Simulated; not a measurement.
# BeNaH (singlet): correlated methods under varied settings at distance Be1–H3 = 1.084 Å

Aim: run BeNaH (singlet) at one geometry under a spread of methods and options, and see what each costs and gives.

Program: an electronic-structure code, Gaussian basis. Level of theory: the settings change from run to run. These are calculated values, not measurements.

34 further runs of the same task are left out: 22 for a known fault of the program, 10 that didn't finish, 2 set aside as unsound or not needed. Runs told in other sessions of the task aren't counted.

### Step 1. What is computed

The geometry derives from a PBE0/def2-TZVP stationary point (not a proven minimum). One bond is set to the value named and the two fragments are kept rigid.

3 atoms, charge 0, spin multiplicity 1.

Atoms are counted from 1 here; the program's logs count them from 0.

Bond lengths: Be1–H3 1.084 Å.

### Step 2. CISD/def2-TZVP

File in.yaml:

```yaml
crystal:
  periodic: [false, false, false]
  atoms:
    - {symbol: Be, position_ang: [0.000000, 0.000000, 0.531133]}
    - {symbol: Na, position_ang: [0.000000, 0.000000, -2.146267]}
    - {symbol: H, position_ang: [0.000000, 0.000000, 1.615133]}
basis:
  gaussian: {orbitals: def2-TZVP}
correlation: {active_space: {ras: {orbitals: [2, 0, 49], electrons: 4, max_holes: 2, max_particles: 2}, fixed_orbitals: true}}
```

Command:

```console
$ dft run in.yaml --threads 1 --pin off --events-out ev --progress --plain --max-ram 2393MiB
```

The program printed:

```text
Functional definition: HF
  name "HF"
  cite "Fock, Z. Phys. 61, 126 (1930) doi:10.1007/BF01340294"
  parent pbe
  exchange = exact_x
  correlation = 0
492 factors; integrals over basis functions are off by at most 1.2e-3 eV
mean field evaluation 1: about -4815.7177 eV, gradient 8.6e0 eV
mean field evaluation 2: about -4815.7200 eV, gradient 8.6e0 eV
mean field evaluation 4: about -4816.2008 eV, gradient 4.1e-1 eV
mean field evaluation 8: about -4816.2023 eV, gradient 1.0e-4 eV
mean field -4816.20234414 eV, -176.9921716080 hartree, gradient 2.0e-6 eV, S^2 0.000000; 0 other end points of the search recorded, 0 dependent functions left out
reference -4816.20234414 eV, -176.9921716080 hartree; 8, 8 occupied and 49, 49 virtual orbitals, 492 factors
state -4818.09824850 eV, -177.0618448082 hartree
Total energy: -4818.09824850 eV, -177.0618448082 hartree
```

Run time: 1.1 s. Hardware: 1 thread of Intel Xeon at 2.60GHz, shared host.

From the report: 3,979 determinants.

### Step 3. CASSCF(2,4)/6-31G*

File in.yaml:

```yaml
crystal:
  periodic: [false, false, false]
  atoms:
    - {symbol: Be, position_ang: [0.000000, 0.000000, 0.531133]}
    - {symbol: Na, position_ang: [0.000000, 0.000000, -2.146267]}
    - {symbol: H, position_ang: [0.000000, 0.000000, 1.615133]}
basis:
  gaussian: {orbitals: "6-31G*", fitting: {mean_field: def2-universal-jkfit}}
correlation: {active_space: {window: {electrons: 2, orbitals: 4}}}
accuracy: high
```

Same command.

The program printed:

```text
Functional definition: HF
  name "HF"
  cite "Fock, Z. Phys. 61, 126 (1930) doi:10.1007/BF01340294"
  parent pbe
  exchange = exact_x
  correlation = 0
181 factors; integrals over basis functions are off by at most 4.2e-1 eV
mean field evaluation 1: about -4815.3169 eV, gradient 7.6e0 eV
mean field evaluation 2: about -4815.7295 eV, gradient 2.4e0 eV
mean field evaluation 4: about -4815.7822 eV, gradient 2.3e-1 eV
mean field -4815.78286628 eV, -176.9767560808 hartree, gradient 3.5e-8 eV, S^2 0.000000; 0 other end points of the search recorded, 0 dependent functions left out
reference -4815.78286628 eV, -176.9767560808 hartree; 8, 8 occupied and 28, 28 virtual orbitals, 181 factors
state -4816.59962880 eV, -177.0067715500 hartree
Total energy: -4816.59962880 eV, -177.0067715500 hartree
```

Run time: 0.27 s. Hardware: 1 thread of Intel Xeon at 2.60GHz, shared host.

From the report: 16 determinants; active occupations 1.86, 0.06, 0.04, 0.04.

### Step 4. CCSD on RHF/cc-pVTZ

File in.yaml:

```yaml
crystal:
  periodic: [false, false, false]
  atoms:
    - {symbol: Be, position_ang: [0.000000, 0.000000, 0.531133]}
    - {symbol: Na, position_ang: [0.000000, 0.000000, -2.146267]}
    - {symbol: H, position_ang: [0.000000, 0.000000, 1.615133]}
basis:
  gaussian: {orbitals: cc-pVTZ}
magnetization: {spin_polarized: false}
correlation: {method: ccsd, electrons: valence}
output: {forces: true}
```

The command is unchanged.

The program printed:

```text
Functional definition: HF
  name "HF"
  cite "Fock, Z. Phys. 61, 126 (1930) doi:10.1007/BF01340294"
  parent pbe
  exchange = exact_x
  correlation = 0
443 factors; integrals over basis functions are off by at most 1.5e-3 eV
mean field evaluation 1: about -4815.9313 eV, gradient 8.1e0 eV
mean field evaluation 2: about -4815.9383 eV, gradient 8.1e0 eV
mean field evaluation 4: about -4816.4137 eV, gradient 3.0e-1 eV
mean field evaluation 8: about -4816.4144 eV, gradient 1.3e-3 eV
mean field evaluation 16: about -4816.4134 eV, gradient 3.2e-1 eV
mean field -4816.41442682 eV, -176.9999655025 hartree, gradient 1.5e-6 eV, S^2 0.000000; 0 other end points of the search recorded, 0 dependent functions left out; unrestricted orbitals would lower it
1 core orbitals not correlated: weight in the atoms' cores, before any rotation towards them, 1.000 or more for the frozen orbitals, at most 0.000 for the correlated occupied ones
reference -4816.41442682 eV, -176.9999655025 hartree; 7, 7 occupied and 70, 70 virtual orbitals, 443 factors
second order -2.31389387 eV of doubles, -0.00000000 eV of singles
cycle   1  -2.65524249 eV  change   -3.4e-1 eV  update   6.4e-2
cycle   2  -2.83832784 eV  change   -1.8e-1 eV  update   2.9e-2
cycle   3  -2.84693159 eV  change   -8.6e-3 eV  update   8.4e-3
cycle   4  -2.84697263 eV  change   -4.1e-5 eV  update   3.4e-3
cycle   5  -2.84710439 eV  change   -1.3e-4 eV  update   1.0e-3
cycle   6  -2.84706525 eV  change    3.9e-5 eV  update   4.3e-4
cycle   7  -2.84706030 eV  change    5.0e-6 eV  update   1.8e-4
cycle   8  -2.84709029 eV  change   -3.0e-5 eV  update   7.9e-5
cycle   9  -2.84709563 eV  change   -5.3e-6 eV  update   3.3e-5
cycle  10  -2.84708577 eV  change    9.9e-6 eV  update   1.4e-5
cycle  11  -2.84708542 eV  change    3.6e-7 eV  update   5.8e-6
cycle  12  -2.84708586 eV  change   -4.4e-7 eV  update   1.8e-6
the calculation of the forces begins
mean field evaluation 32: about -4816.4144 eV, gradient 1.5e-6 eV
Total energy: -4819.26151267 eV, -177.1045939779 hartree
Atom 0 at     0.000000     0.000000     0.531133 Å, force     0.000000     0.000000    -6.764514 eV/Å
Atom 1 at     0.000000     0.000000    -2.146267 Å, force    -0.000000    -0.000000     0.108016 eV/Å
Atom 2 at     0.000000     0.000000     1.615133 Å, force    -0.000000     0.000000     6.656498 eV/Å
Dipole moment:     0.000000     0.000000    -1.025151 e Å
```

Run time: 4.5 s. Hardware: 1 thread of Intel Xeon at 2.60GHz, shared host.

From the report: correlation -2.8471 eV; T1 0.006; largest double amplitude 0.07.

### Step 5. BCCD(T) on RHF/6-31G*

Changes to in.yaml since step 4:

```diff
@@ -7,5 +7,5 @@
 basis:
-  gaussian: {orbitals: cc-pVTZ}
+  gaussian: {orbitals: "6-31G*"}
 magnetization: {spin_polarized: false}
-correlation: {method: ccsd, electrons: valence}
+correlation: {method: bccd_t, electrons: all}
 output: {forces: true}
```

Launched as before.

The program printed:

```text
Functional definition: HF
  name "HF"
  cite "Fock, Z. Phys. 61, 126 (1930) doi:10.1007/BF01340294"
  parent pbe
  exchange = exact_x
  correlation = 0
330 factors; integrals over basis functions are off by at most 6.5e-4 eV
mean field evaluation 1: about -4815.3118 eV, gradient 7.6e0 eV
mean field evaluation 2: about -4815.3156 eV, gradient 7.6e0 eV
mean field evaluation 4: about -4815.7827 eV, gradient 2.4e-1 eV
mean field evaluation 8: about -4815.7830 eV, gradient 1.2e-3 eV
mean field evaluation 16: about -4809.4303 eV, gradient 5.1e0 eV
mean field -4815.78304190 eV, -176.9767625348 hartree, gradient 6.2e-6 eV, S^2 0.000000; 0 other end points of the search recorded, 0 dependent functions left out; unrestricted orbitals would lower it
reference -4815.78304190 eV, -176.9767625348 hartree; 8, 8 occupied and 28, 28 virtual orbitals, 330 factors
second order -1.34375841 eV of doubles, -0.00000000 eV of singles
cycle   1  -1.63321410 eV  change   -2.9e-1 eV  update   6.4e-2
cycle   2  -1.80070073 eV  change   -1.7e-1 eV  update   3.0e-2
cycle   3  -1.80471120 eV  change   -4.0e-3 eV  update   7.6e-3
cycle   4  -1.80534975 eV  change   -6.4e-4 eV  update   2.8e-3
cycle   5  -1.80574052 eV  change   -3.9e-4 eV  update   1.2e-3
cycle   6  -1.80562098 eV  change    1.2e-4 eV  update   4.9e-4
cycle   7  -1.80551396 eV  change    1.1e-4 eV  update   1.8e-4
cycle   8  -1.80553516 eV  change   -2.1e-5 eV  update   8.1e-5
cycle   9  -1.80553957 eV  change   -4.4e-6 eV  update   3.1e-5
cycle  10  -1.80553015 eV  change    9.4e-6 eV  update   8.4e-6
cycle  11  -1.80553075 eV  change   -6.0e-7 eV  update   3.1e-6
perturbative correction -0.03223942 eV, -0.0011847769 hartree
the calculation of the forces begins
Total energy: -4817.62081207 eV, -177.0442993430 hartree
Atom 0 at     0.000000     0.000000     0.531133 Å, force    -0.000000    -0.000000    -7.178045 eV/Å
Atom 1 at     0.000000     0.000000    -2.146267 Å, force    -0.000000    -0.000000     0.000859 eV/Å
Atom 2 at     0.000000     0.000000     1.615133 Å, force     0.000000    -0.000000     7.177186 eV/Å
Dipole moment:     0.000000     0.000000    -0.871913 e Å
```

Run time: 1.5 s. Hardware: 1 thread of Intel Xeon at 2.60GHz, shared host.

From the report: correlation -1.8378 eV; largest double amplitude 0.06.

### Step 6. BCCD(T) on RHF/def2-mTZVP

Changes to in.yaml since step 5:

```diff
@@ -7,5 +7,6 @@
 basis:
-  gaussian: {orbitals: "6-31G*"}
+  gaussian: {orbitals: def2-mTZVP}
 magnetization: {spin_polarized: false}
 correlation: {method: bccd_t, electrons: all}
+scf: {lower_state_search: off}
 output: {forces: true}
```

Same command.

The program printed:

```text
Functional definition: HF
  name "HF"
  cite "Fock, Z. Phys. 61, 126 (1930) doi:10.1007/BF01340294"
  parent pbe
  exchange = exact_x
  correlation = 0
these checks for a lower state are left out or cut short: starts, cluster_reference, orbital_swaps, neighbouring_geometries, increment
343 factors; integrals over basis functions are off by at most 1.4e-4 eV
mean field evaluation 1: about -4815.5362 eV, gradient 7.4e0 eV
mean field evaluation 2: about -4815.5359 eV, gradient 7.4e0 eV
mean field evaluation 4: about -4815.9771 eV, gradient 2.7e-1 eV
mean field evaluation 8: about -4815.9774 eV, gradient 1.2e-3 eV
mean field -4815.97741071 eV, -176.9839054570 hartree, gradient 1.7e-6 eV, S^2 0.000000; 0 other end points of the search recorded, 0 dependent functions left out
reference -4815.97741071 eV, -176.9839054570 hartree; 8, 8 occupied and 20, 20 virtual orbitals, 343 factors
second order -3.21795206 eV of doubles, -0.00000000 eV of singles
cycle   1  -3.48487336 eV  change   -2.7e-1 eV  update   6.8e-2
cycle   2  -3.67507959 eV  change   -1.9e-1 eV  update   3.2e-2
cycle   3  -3.68997825 eV  change   -1.5e-2 eV  update   1.3e-2
cycle   4  -3.68689474 eV  change    3.1e-3 eV  update   4.8e-3
cycle   5  -3.68836467 eV  change   -1.5e-3 eV  update   1.8e-3
cycle   6  -3.68821425 eV  change    1.5e-4 eV  update   7.4e-4
cycle   7  -3.68780657 eV  change    4.1e-4 eV  update   2.7e-4
cycle   8  -3.68788438 eV  change   -7.8e-5 eV  update   1.0e-4
cycle   9  -3.68789693 eV  change   -1.3e-5 eV  update   3.2e-5
cycle  10  -3.68788253 eV  change    1.4e-5 eV  update   8.5e-6
cycle  11  -3.68788385 eV  change   -1.3e-6 eV  update   2.7e-6
perturbative correction -0.07152330 eV, -0.0026284329 hartree
the calculation of the forces begins
Total energy: -4819.73681787 eV, -177.1220611218 hartree
Atom 0 at     0.000000     0.000000     0.531133 Å, force     0.000000     0.000000    -7.407118 eV/Å
Atom 1 at     0.000000     0.000000    -2.146267 Å, force    -0.000000    -0.000000    -0.161644 eV/Å
Atom 2 at     0.000000     0.000000     1.615133 Å, force     0.000000     0.000000     7.568762 eV/Å
Dipole moment:    -0.000000    -0.000000    -0.843171 e Å
Checks for a lower state left out: starts, cluster_reference, orbital_swaps, neighbouring_geometries, increment
```

Run time: 0.9 s. Hardware: 1 thread of Intel Xeon at 2.60GHz, shared host.

From the report: correlation -3.7594 eV; largest double amplitude 0.10.

(Continued in part 2 of 2.)
